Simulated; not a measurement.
**Mg2TeS (R3m): how far a G0W0 gap depends on its settings**

How well converged is a G0W0 gap of Mg2TeS in the database structure?

Code: the unnamed code. G0W0, plane waves. The values are computed, spin-unpolarised, and not measurements.

### 1 The structure to begin with

The cell was relaxed beforehand with r2SCAN.

The symmetry is R3m (No. 160, trigonal); conventional cell a = 4.275 Å, c = 21.127 Å, 27.86 Å³ an atom. Mg has 3 S at 2.56 Å and 1 Te at 2.79 Å; Mg has 1 S at 2.45 Å and 3 Te at 2.72 Å; Te has 4 Mg at 2.72–2.79 Å; S has 4 Mg at 2.45–2.56 Å.

As a file:

```cif
data_structure
_symmetry_space_group_name_H-M 'P 1'
_symmetry_Int_Tables_number 1
_cell_length_a 7.4622
_cell_length_b 7.4622
_cell_length_c 7.4622
_cell_angle_alpha 33.290
_cell_angle_beta 33.290
_cell_angle_gamma 33.290
_cell_volume 111.46
loop_
_atom_site_label
_atom_site_type_symbol
_atom_site_fract_x
_atom_site_fract_y
_atom_site_fract_z
_atom_site_occupancy
Mg1 Mg 0.99086 0.99086 0.99086 1
Mg2 Mg 0.51023 0.51023 0.51023 1
Te1 Te 0.12283 0.12283 0.12283 1
S1 S 0.62608 0.62608 0.62608 1
```

### 2 181 empty bands, 80 eV

Input file input.yaml:

```yaml
crystal:
  lattice:
    - [2.1374794309, 1.2340743248, 7.0421941961]
    - [-2.1374794309, 1.2340743248, 7.0421941961]
    - [0.0, -2.4681486497, 7.0421941961]
  atoms:
    - { symbol: Mg, position: [0.9908552931, 0.9908552931, 0.9908552931] }
    - { symbol: Mg, position: [0.5102328379, 0.5102328379, 0.5102328379] }
    - { symbol: Te, position: [0.1228323259, 0.1228323259, 0.1228323259] }
    - { symbol: S, position: [0.6260768731, 0.6260768731, 0.6260768731] }
kpoints:
  mp_grid: { grid: [4, 4, 4] }
hamiltonian:
  xc: r2scan
scf:
  occupations: { method: fixed }
gw:
  n_empty_bands: 181
  ecut_chi: 80
  qp_bands: [v2, c2]
  qp_kpoints: band_edges
  screening: { model: contour_deformation }
```

Command:

```bash
> dft run input.yaml --threads 2 --pin off --max-ram 3686MiB --backend cpu --events-out ev --progress --plain --runs-dir out
```

Standard output, cut to the lines that bear on the results:

```text
Warning: RAYON_NUM_THREADS=2 ignored (pool sized by the plan → 2); use --threads N
[...]
Pseudopotentials: kind: paw
Pseudopotential: Mg, paw, valence charge 10, recommended cutoff 500 eV (meta_gga), Mg.paw
Pseudopotential: Te, paw, valence charge 16, recommended cutoff 500 eV (meta_gga), Te.paw
Pseudopotential: S, paw, valence charge 6, recommended cutoff 500 eV (meta_gga), S.paw
Functional definition: r2SCAN
[...]
Crystal: 4 atoms, lattice volume = 111.456 Å³
Basis set: ecut = 500 eV, 2839 PW (Γ), exchange–correlation on 240×240×240 points (64 copies of the dense FFT grid, shifted against one another)
Bands: 26, of which v1, the nominal top of the filled ones, is band 21 counted from 1 (20 counted from 0)
Symmetry: 6 space group operations
Space group: R3m (ITA 160), of the structure as read, at distance tolerance 4.8e-5 Å
k-points: 13 of 64 (time reversal used)
[...]
SCF iter   1: F=—  HF=-11758.511142 eV  |F-HF|=—  |Δ(HF+E_count)|=         —  Δρ=5.41e-3  dr2=1.84e-2  dr2_τ=7.26e-3  ethr=1.77e-3  ⟨swp⟩=5.0  Hψ=1291  notcnv=0  defer=39
[...]
SCF iter   6: F=-11758.558260 eV  HF=-11758.558259 eV  |F-HF|=4.48e-8  |Δ(HF+E_count)|=   1.23e-7  Δρ=7.89e-6  dr2=7.67e-8  dr2_τ=2.30e-9  ethr=2.38e-10  ⟨swp⟩=8.5  Hψ=1833  notcnv=0
[...]
NSCF: frozen V_eff on 13 k-points
G₀W₀ screening: q 1/13
G₀W₀ screening: q 2/13 (q-point 5)
G₀W₀ screening: q 3/13 (q-point 2)
G₀W₀ screening: q 4/13
G₀W₀ screening: q 5/13 (q-point 6)
[...]
     7    21      4.5530   -16.0857     1.4339   -13.9532  0.7943     3.8484     3.8545  root
     7    22      7.2693    -6.1737    -3.2970    -9.7377  0.8128     7.5370     7.5362  root
     7    23      9.1569    -6.4134    -3.5841   -10.3047  0.8124     9.4652     9.4640  root
     8    20      3.0907   -15.9668     1.8376   -13.3647  0.7803     2.3174     2.3262  root
     8    21      4.0853   -15.8090     1.5396   -13.5293  0.7905     3.3380     3.3453  root
     8    22      8.3224    -5.3690    -3.4407    -9.1038  0.8075     8.6176     8.6165  root
     8    23      9.3849    -5.2176    -3.6289    -9.2647  0.8070     9.8053     9.8030  root
    10    20      3.0531   -15.6678     1.8204   -13.0665  0.7802     2.2627     2.2722  root
    10    21      4.1456   -15.9388     1.5347   -13.6762  0.7908     3.4107     3.4177  root
    10    22      8.2760    -4.9125    -3.4307    -8.6309  0.8099     8.5648     8.5638  root
    10    23      8.9725    -5.6743    -3.5465    -9.5648  0.8074     9.3179     9.3164  root
    11    20      2.8252   -15.1353     1.8268   -12.4861  0.7786     1.9915     2.0028  root
    11    21      3.1499   -15.7049     1.7143   -13.2265  0.7840     2.3774     2.3858  root
    11    22      8.2472    -4.5387    -3.3689    -8.1700  0.8123     8.5103     8.5095  root
    11    23      8.6279    -4.4345    -3.4179    -8.1380  0.8139     8.9145     8.9136  root
    12    20      4.5345   -16.0526     1.4354   -13.9156  0.7942     3.8267     3.8329  root
    12    21      4.5345   -16.0526     1.4354   -13.9156  0.7942     3.8267     3.8329  root
    12    22      7.8455    -5.7867    -3.4656    -9.5628  0.8102     8.1572     8.1560  root
    12    23      9.2988    -6.6088    -3.6079   -10.5189  0.8099     9.6021     9.6010  root
```

Run time: 2.7 min. Hardware: 2 threads of Arm Neoverse V2, shared host; peak memory 1.3 GiB.

On its 4×4×4 mesh the gap goes from 2.09 eV (r2SCAN) to 3.00 eV, a shift of +0.91 eV, with 181 empty bands and a screening cutoff of 80 eV. The renormalisation factors Z of the two edge bands lie between 0.78 and 0.82.

### 3 419 empty bands, 140 eV

input.yaml, as its differences from that of step 2:

```diff
@@ -17,4 +17,4 @@
 gw:
-  n_empty_bands: 181
-  ecut_chi: 80
+  n_empty_bands: 419
+  ecut_chi: 140
   qp_bands: [v2, c2]
```

Command:

```bash
> dft run input.yaml --threads 2 --pin off --max-ram 3686MiB --backend cpu --events-out ev --progress --plain --runs-dir out
```

Standard output, cut to the lines that bear on the results:

```text
Warning: RAYON_NUM_THREADS=2 ignored (pool sized by the plan → 2); use --threads N
[...]
[... 5 set-up lines as earlier in the session ...]
[...]
Crystal: 4 atoms, lattice volume = 111.456 Å³
Basis set: ecut = 500 eV, 2839 PW (Γ), exchange–correlation on 240×240×240 points (64 copies of the dense FFT grid, shifted against one another)
Bands: 26, of which v1, the nominal top of the filled ones, is band 21 counted from 1 (20 counted from 0)
[... 2 set-up lines as earlier in the session ...]
k-points: 13 of 64 (time reversal used)
[...]
    10    20      3.0531   -15.6678     1.6376   -13.0665  0.7789     2.0746     2.0894  root
    10    21      4.1456   -15.9388     1.3286   -13.6762  0.7896     3.1999     3.2117  root
    10    22      8.2760    -4.9125    -3.5217    -8.6309  0.8092     8.4732     8.4727  root
    10    23      8.9725    -5.6743    -3.6657    -9.5648  0.8065     9.1979     9.1973  root
    11    20      2.8252   -15.1353     1.6622   -12.4861  0.7778     1.8217     1.8383  root
    11    21      3.1499   -15.7049     1.5274   -13.2265  0.7828     2.1856     2.1990  root
    11    22      8.2472    -4.5387    -3.4476    -8.1700  0.8118     8.4312     8.4308  root
    11    23      8.6279    -4.4345    -3.4969    -8.1380  0.8134     8.8351     8.8345  root
    12    20      4.5345   -16.0526     1.2184   -13.9156  0.7930     3.6051     3.6158  root
    12    21      4.5345   -16.0526     1.2184   -13.9156  0.7930     3.6051     3.6158  root
    12    22      7.8455    -5.7867    -3.5778    -9.5628  0.8092     8.0442     8.0438  root
    12    23      9.2988    -6.6088    -3.7611   -10.5189  0.8089     9.4480     9.4476  root
```

It took 13 min on 2 threads of Arm Neoverse V2, shared host; peak memory 2.2 GiB.

With 419 empty bands and 140 eV for the screening, the 4×4×4 mesh shows 2.09 eV for r2SCAN and 3.10 eV for the quasiparticles (+1.01 eV). The renormalisation factors Z of the two edge bands lie between 0.78 and 0.82.

### 4 770 empty bands, 210 eV

input.yaml, as its differences from that of step 3:

```diff
@@ -17,4 +17,4 @@
 gw:
-  n_empty_bands: 419
-  ecut_chi: 140
+  n_empty_bands: 770
+  ecut_chi: 210
   qp_bands: [v2, c2]
```

Command:

```bash
> dft run input.yaml --threads 2 --pin off --max-ram 3686MiB --backend cpu --events-out ev --progress --plain --runs-dir out
```

Standard output:

```text
Warning: RAYON_NUM_THREADS=2 ignored (pool sized by the plan → 2); use --threads N
Engine: dft, aarch64-unknown-linux-gnu
[... 5 set-up lines as earlier in the session ...]
  parameter k0 = 0.174
  parameter k1 = 0.065
  parameter a1 = 4.9479
  exchange = r2scan_x(k0 = k0, k1 = k1, a1 = a1)
  correlation = r2scan_c
Crystal: 4 atoms, lattice volume = 111.456 Å³
Basis set: ecut = 500 eV, 2839 PW (Γ), exchange–correlation on 240×240×240 points (64 copies of the dense FFT grid, shifted against one another)
Bands: 26, of which v1, the nominal top of the filled ones, is band 21 counted from 1 (20 counted from 0)
[... 2 set-up lines as earlier in the session ...]
k-points: 13 of 64 (time reversal used)
Non-local potential: Mg, projectors of the file, l = 0: 3, l = 1: 2, l = 2: 1
Non-local potential: Te, projectors of the file, l = 0: 2, l = 1: 2, l = 2: 2, l = 3: 2
Non-local potential: S, projectors of the file, l = 0: 2, l = 1: 2, l = 2: 2
PAW form: soft (Blöchl's): semilocal exchange-correlation on the pseudo side does not see the compensation charge
PAW frozen core: Mg, regenerated for the run's functional (the file was generated under x = pbe(κ = 0.804, μ = 0.2195149727645171), c = pbe(β = 0.06672455060314922))
PAW frozen core: Te, regenerated for the run's functional (the file was generated under x = pbe(κ = 0.804, μ = 0.2195149727645171), c = pbe(β = 0.06672455060314922))
PAW frozen core: S, regenerated for the run's functional (the file was generated under x = pbe(κ = 0.804, μ = 0.2195149727645171), c = pbe(β = 0.06672455060314922))
PAW one-centre angular grid: Mg, 302 points (default); XC on 224 Gauss nodes
PAW one-centre angular grid: Te, 590 points (default); XC on 160 Gauss nodes
PAW one-centre angular grid: S, 302 points (default); XC on 160 Gauss nodes
Initial density: superposition of atomic densities (neutral atoms: chi_scale 0, normalization atom), corrected by the library's trained network
Initial wavefunctions: pseudopotential atomic-orbital guess
Functional: x = r2scan, c = r2scan; τ floored in thin density (d = 2e-4 eV/Å³)
SCF iter   1: F=—  HF=-11758.511142 eV  |F-HF|=—  |Δ(HF+E_count)|=         —  Δρ=5.41e-3  dr2=1.84e-2  dr2_τ=7.26e-3  ethr=1.77e-3  ⟨swp⟩=5.0  Hψ=1291  notcnv=0  defer=39
preconditioner: auto → Resta (q_TF=auto, 2.319 Å⁻¹)  ε∞=3.1  [insulator: Δε(μ)=2.158 eV  Ē_g=9.795 eV  n_scr=28 (ndim 8)  ℏωp=14.1 eV  f_vac=0.057  ε∞_Penn≈3.1]
SCF iter   2: F=—  HF=-11758.558215 eV  |F-HF|=—  |Δ(HF+E_count)|=   4.71e-2  Δρ=2.54e-3  dr2=6.86e-3  dr2_τ=1.22e-4  ethr=4.39e-5  ⟨swp⟩=3.0  Hψ=766  notcnv=0  defer=39
SCF iter   3: F=—  HF=-11758.558241 eV  |F-HF|=—  |Δ(HF+E_count)|=   2.62e-5  Δρ=6.57e-4  dr2=6.35e-4  dr2_τ=1.71e-5  ethr=1.63e-5  ⟨swp⟩=3.1  Hψ=597  notcnv=0  defer=39
SCF iter   4: F=—  HF=-11758.558255 eV  |F-HF|=—  |Δ(HF+E_count)|=   1.41e-5  Δρ=1.24e-4  dr2=2.43e-5  dr2_τ=7.10e-7  ethr=1.51e-6  ⟨swp⟩=2.0  Hψ=420  notcnv=0  defer=39
SCF iter   5: F=—  HF=-11758.558259 eV  |F-HF|=—  |Δ(HF+E_count)|=   4.16e-6  Δρ=2.75e-5  dr2=1.31e-6  dr2_τ=1.49e-7  ethr=5.78e-8  ⟨swp⟩=2.1  Hψ=455  notcnv=0  defer=30
SCF iter   6: F=-11758.558260 eV  HF=-11758.558259 eV  |F-HF|=4.48e-8  |Δ(HF+E_count)|=   1.23e-7  Δρ=7.89e-6  dr2=7.67e-8  dr2_τ=2.30e-9  ethr=2.38e-10  ⟨swp⟩=8.5  Hψ=1833  notcnv=0
SCF 1 converged in 6 iterations: F = -11758.558260 eV  dr2 = 7.67e-8
NSCF: frozen V_eff on 13 k-points
G₀W₀ screening: q 1/13
G₀W₀ screening: q 2/13 (q-point 5)
G₀W₀ screening: q 3/13 (q-point 2)
G₀W₀ screening: q 4/13
G₀W₀ screening: q 5/13 (q-point 6)
G₀W₀ screening: q 6/13 (q-point 9)
```

Run time: 31 min. Hardware: 2 threads of Arm Neoverse V2, shared host.

The run was cut off at its time limit, and its values are not used.

### 5 Starting from HSE06

input.yaml, as its differences from that of step 4:

```diff
@@ -13,3 +13,3 @@
 hamiltonian:
-  xc: r2scan
+  xc: hse06
 scf:
@@ -17,4 +17,4 @@
 gw:
-  n_empty_bands: 770
-  ecut_chi: 210
+  n_empty_bands: 419
+  ecut_chi: 140
   qp_bands: [v2, c2]
```

Command:

```bash
> dft run input.yaml --threads 2 --pin off --max-ram 3686MiB --backend cpu --events-out ev --progress --plain --runs-dir out
```

Standard output:

```text
Warning: RAYON_NUM_THREADS=2 ignored (pool sized by the plan → 2); use --threads N
[... 2 set-up lines as earlier in the session ...]
Pseudopotential: Mg, paw, valence charge 10, recommended cutoff 420 eV (normal), Mg.paw
Pseudopotential: Te, paw, valence charge 16, recommended cutoff 420 eV (normal), Te.paw
Pseudopotential: S, paw, valence charge 6, recommended cutoff 420 eV (normal), S.paw
Functional definition: HSE06
  parameter a = 0.25
  parameter omega = 0.11/bohr
  exchange = pbe_x - a*pbe_x_sr(omega) + a*exact_x_sr(omega)
  correlation = pbe_c
davidson cushion auto → on  (no smearing: the cushion is to keep the highest requested band from converging to the state above it; pin scf.eigensolver.cushion to override)
Crystal: 4 atoms, lattice volume = 111.456 Å³
Basis set: ecut = 420 eV, 2147 PW (Γ)
Bands: 26, of which v1, the nominal top of the filled ones, is band 21 counted from 1 (20 counted from 0)
[... 2 set-up lines as earlier in the session ...]
k-points: 13 of 64 (time reversal used)
[... 4 set-up lines as earlier in the session ...]
PAW frozen core: Mg, regenerated for the run's functional, and the local potential with it (the file was generated under x = pbe(κ = 0.804, μ = 0.2195149727645171), c = pbe(β = 0.06672455060314922))
PAW frozen core: Te, regenerated for the run's functional, and the local potential with it (the file was generated under x = pbe(κ = 0.804, μ = 0.2195149727645171), c = pbe(β = 0.06672455060314922))
PAW frozen core: S, regenerated for the run's functional, and the local potential with it (the file was generated under x = pbe(κ = 0.804, μ = 0.2195149727645171), c = pbe(β = 0.06672455060314922))
PAW one-centre angular grid: Mg, 110 points (default); XC on 96 Gauss nodes
PAW one-centre angular grid: Te, 590 points (default); XC on 64 Gauss nodes
PAW one-centre angular grid: S, 110 points (default); XC on 64 Gauss nodes
[... 2 set-up lines as earlier in the session ...]
Functional: x = pbe(κ = 0.804, μ = 0.2195149727645171), c = pbe(β = 0.06672455060314922), warm-up for x = pbe(κ = 0.804, μ = 0.2195149727645171) + 0.25 (exact − pbe) at short range (hse, ω = 0.20786987370883472 Å⁻¹), c = pbe(β = 0.06672455060314922); HSE06 as pw.x's `hse` composes it (authors' and Libxc's form: `xc: wpbeh`)
SCF iter   1: F=—  HF=-11733.945485 eV  |F-HF|=—  |Δ(HF+E_count)|=         —  Δρ=9.05e-4  dr2=2.50e-3  ethr=1.77e-3  ⟨swp⟩=12.2  Hψ=1682  notcnv=0
preconditioner: auto → none  [insulator: Δε(μ)=1.580 eV  Ē_g=9.105 eV  n_scr=28 (ndim 8)  ℏωp=14.1 eV  f_vac=0.058]
SCF iter   2: F=—  HF=-11733.945209 eV  |F-HF|=—  |Δ(HF+E_count)|=   2.76e-4  Δρ=4.16e-4  dr2=3.43e-4  ethr=5.96e-6  ⟨swp⟩=5.6  Hψ=1189  notcnv=0  defer=7
iter 3 solved again at ethr=6.82e-8 eV; its pass at ethr=8.17e-7 eV (dr2=2.87e-5 eV) is discarded
SCF iter   3: F=-11733.945184 eV  HF=-11733.945156 eV  |F-HF|=2.77e-5  |Δ(HF+E_count)|=   5.29e-5  Δρ=1.72e-4  dr2=2.90e-5  ethr=6.82e-8  ⟨swp⟩=2.9  Hψ=1700  notcnv=0
SCF 1 stopped early in 3 iterations: F = -11733.945184 eV  dr2 = 2.90e-5
Initial density: handed on by an earlier stage of this run
Initial wavefunctions: those handed on with the density
Functional: x = pbe(κ = 0.804, μ = 0.2195149727645171) + 0.25 (exact − pbe) at short range (hse, ω = 0.20786987370883472 Å⁻¹), c = pbe(β = 0.06672455060314922); HSE06 as pw.x's `hse` composes it (authors' and Libxc's form: `xc: wpbeh`)
Exchange kernel: α = 0.2500, screened, ω = 0.2079 Å⁻¹, Wigner–Seitz truncation, v(0) = 1040.3319 eV·Å³, q-mesh 4×4×4, nearest image of the exchange supercell L = 17.10 Å, pair-density grid 30×30×30, without the augmentation charges, whose exchange is taken in its separable form by FFT convolution over the k-point mesh (sized by the pseudopotential files, 25×25×45 at the most), smooth part of the exact exchange by density-matrix convolution
Frozen-core exchange: fock
SCF iter   1: F=—  HF=-11739.908315 eV  |F-HF|=—  |Δ(HF+E_count)|=         —  Δρ=3.31e-3  dr2=7.27e-3  ethr=6.91e-7  ⟨swp⟩=8.6  Hψ=1774  notcnv=0
preconditioner: auto → none  [insulator: Δε(μ)=2.331 eV  Ē_g=10.441 eV  n_scr=28 (ndim 8)  ℏωp=14.1 eV  f_vac=0.060]
SCF iter   2: F=—  HF=-11739.904563 eV  |F-HF|=—  |Δ(HF+E_count)|=   3.75e-3  Δρ=1.26e-3  dr2=1.66e-3  ethr=6.91e-7  ⟨swp⟩=4.0  Hψ=1205  notcnv=0
SCF iter   3: F=—  HF=-11739.904293 eV  |F-HF|=—  |Δ(HF+E_count)|=   2.70e-4  Δρ=2.97e-4  dr2=7.47e-4  ethr=6.91e-7  ⟨swp⟩=4.0  Hψ=1053  notcnv=0
SCF iter   4: F=—  HF=-11739.909551 eV  |F-HF|=—  |Δ(HF+E_count)|=   5.26e-3  Δρ=3.86e-4  dr2=1.30e-4  ethr=6.25e-7  ⟨swp⟩=4.1  Hψ=1289  notcnv=0
SCF iter   5: F=—  HF=-11739.909523 eV  |F-HF|=—  |Δ(HF+E_count)|=   2.86e-5  Δρ=5.37e-5  dr2=9.94e-6  ethr=2.93e-7  ⟨swp⟩=3.0  Hψ=904  notcnv=0
SCF iter   6: F=—  HF=-11739.909596 eV  |F-HF|=—  |Δ(HF+E_count)|=   7.33e-5  Δρ=4.90e-5  dr2=6.32e-6  ethr=5.44e-9  ⟨swp⟩=4.8  Hψ=1335  notcnv=0  defer=4
SCF iter   7: F=-11739.909594 eV  HF=-11739.909594 eV  |F-HF|=3.31e-7  |Δ(HF+E_count)|=   1.35e-6  Δρ=1.14e-5  dr2=5.44e-7  ethr=5.44e-9  ⟨swp⟩=4.0  Hψ=972  notcnv=0
SCF 2 stopped early in 7 iterations: F = -11739.909594 eV  dr2 = 5.44e-7
hybrid outer 1: dexx = +5.895e-3 eV, tail = 8.68e-5 eV
Exchange kernel: α = 0.2500, screened, ω = 0.2079 Å⁻¹, Wigner–Seitz truncation, v(0) = 1040.3319 eV·Å³, q-mesh 4×4×4, nearest image of the exchange supercell L = 17.10 Å, pair-density grid 30×30×30, without the augmentation charges, whose exchange is taken in its separable form by FFT convolution over the k-point mesh (sized by the pseudopotential files, 25×25×45 at the most), smooth part of the exact exchange by density-matrix convolution
Frozen-core exchange: fock
SCF iter   1: F=—  HF=-11739.909513 eV  |F-HF|=—  |Δ(HF+E_count)|=         —  Δρ=3.08e-5  dr2=1.87e-6  ethr=1.03e-6  ⟨swp⟩=2.5  Hψ=765  notcnv=0
preconditioner: auto → none  [insulator: Δε(μ)=2.343 eV  Ē_g=10.444 eV  n_scr=28 (ndim 8)  ℏωp=14.1 eV  f_vac=0.068]
iter 2 solved again at ethr=2.07e-10 eV; its pass at ethr=3.12e-9 eV (dr2=8.71e-8 eV) is discarded
SCF iter   2: F=—  HF=-11739.909513 eV  |F-HF|=—  |Δ(HF+E_count)|=   4.82e-7  Δρ=1.08e-5  dr2=1.16e-7  ethr=2.07e-10  ⟨swp⟩=2.2  Hψ=1889  notcnv=0
SCF iter   3: F=-11739.909512 eV  HF=-11739.909512 eV  |F-HF|=3.28e-9  |Δ(HF+E_count)|=   9.16e-9  Δρ=4.70e-6  dr2=3.64e-8  ethr=2.07e-10  ⟨swp⟩=3.0  Hψ=889  notcnv=0
SCF 3 converged in 3 iterations: F = -11739.909512 eV  dr2 = 3.64e-8
hybrid outer 2: dexx = +2.512e-7 eV, tail = 9.74e-8 eV, Δε = 2.13e-3 eV (about 1.74e-4 eV left of the loop's levels)
NSCF: frozen V_eff on 13 k-points
Exchange-term sweep: 0 of 13 (spin, k) points
Exchange-term sweep: 1 of 13 (spin, k) points, by pair densities for want of memory
Exchange-term sweep: 2 of 13 (spin, k) points, by pair densities for want of memory
Exchange-term sweep: 3 of 13 (spin, k) points, by pair densities for want of memory
Exchange-term sweep: 4 of 13 (spin, k) points, by pair densities for want of memory
Exchange-term sweep: 5 of 13 (spin, k) points, by pair densities for want of memory
Exchange-term sweep: 6 of 13 (spin, k) points, by pair densities for want of memory
Exchange-term sweep: 7 of 13 (spin, k) points, by pair densities for want of memory
Exchange-term sweep: 8 of 13 (spin, k) points, by pair densities for want of memory
Exchange-term sweep: 9 of 13 (spin, k) points, by pair densities for want of memory
Exchange-term sweep: 10 of 13 (spin, k) points, by pair densities for want of memory
Exchange-term sweep: 11 of 13 (spin, k) points, by pair densities for want of memory
Exchange-term sweep: 12 of 13 (spin, k) points, by pair densities for want of memory
Exchange-term sweep: 13 of 13 (spin, k) points, by pair densities for want of memory
G₀W₀ screening: q 1/13
G₀W₀ screening: q 2/13 (q-point 5)
G₀W₀ screening: q 3/13 (q-point 2)
G₀W₀ screening: q 4/13
G₀W₀ screening: q 5/13 (q-point 6)
G₀W₀ screening: q 6/13 (q-point 9)
G₀W₀ screening: q 7/13 (q-point 10)
```

Wall time 12 min (2 threads of Arm Neoverse V2, shared host).

Time ran out before the end; no value is taken from it.

### 6 All runs side by side

| start | potentials | frequencies | empty bands | cutoff (eV) | mesh | Kohn-Sham gap (eV) | G0W0 gap (eV) |
| --- | --- | --- | --- | --- | --- | --- | --- |
| r2SCAN | PAW | full | 181 | 80 | 4×4×4 | 2.09 | 3.00 |
| r2SCAN | PAW | full | 419 | 140 | 4×4×4 | 2.09 | 3.10 |

Gaps are those on each run's own mesh. Runs that failed or were set aside have no row.

What this shows: With bands and cutoff raised together, from 181 bands at 80 eV to 419 at 140 eV, the gap moves by +0.11 eV; the steps shown don't fix a limit. Spin-orbit coupling is left out.
